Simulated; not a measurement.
CrAuS2: the effect of functional

The system is CrAuS2.

```
CELL_PARAMETERS angstrom
1.79392 1.03572 7.20157
-1.79392 1.03572 7.20157
0.00000 -2.07144 7.20157
ATOMIC_POSITIONS crystal
Au 0.00000 0.00000 0.00000
Cr 0.50000 0.50000 0.50000
S 0.10768 0.10768 0.10768
S 0.89232 0.89232 0.89232
```

The cell comes from a database or a generator and needn't be the stable form of this composition.

The cell isn't the ideal one: volume scaled by 1.04.

Alike in all runs:

```yaml
Program: an electronic-structure code
Task: single point
Potentials_or_basis: all-electron LAPW, scalar-relativistic
Basis_error_allowed: 0.002 eV/atom
k_mesh: 9 × 9 × 9
Occupations: fermi-dirac, width 0.05 eV
Spin: collinear spin, ferromagnetic start
Starting_moments: "[0.0, 3.0, 0.0, 0.0] μB"
```

```tsv
functional	cutoff	gap on the mesh (eV)	pressure (GPa)	largest force (eV/Å)
LDA	281 eV (chosen from the basis error)	?	?	?
PBEsol	280 eV (chosen from the basis error)	0.64	-6.9	0.22
r2SCAN	280 eV (chosen from the basis error)	1.11	-3.6	0.01
```

**Question.** What does the run with functional LDA give?

**Answer.** gap on the mesh 0.46 eV; pressure -9.8 GPa; largest force 0.26 eV/Å.

Caveats: spin-orbit coupling is left out, which moves the levels of the heavy elements; an odd mesh through Γ misses points on the zone boundary, where band edges often lie; a cell with one magnetic atom can't hold antiferromagnetic order, which such compounds often take.

Wall times with 4 atoms in the input: PBEsol single point, 64 s; LDA single point, 69 s; r2SCAN single point, 92 s. They ran on 4 threads of Intel Xeon at 2.7 GHz. Launch command: `dft run input.yaml --threads 4 --pin off --max-ram 12288MiB --backend cpu --events-out ev --progress --plain --runs-dir out`. This isn't a like-for-like benchmark. The hosts were shared, so the times are rough. The program was a development build.
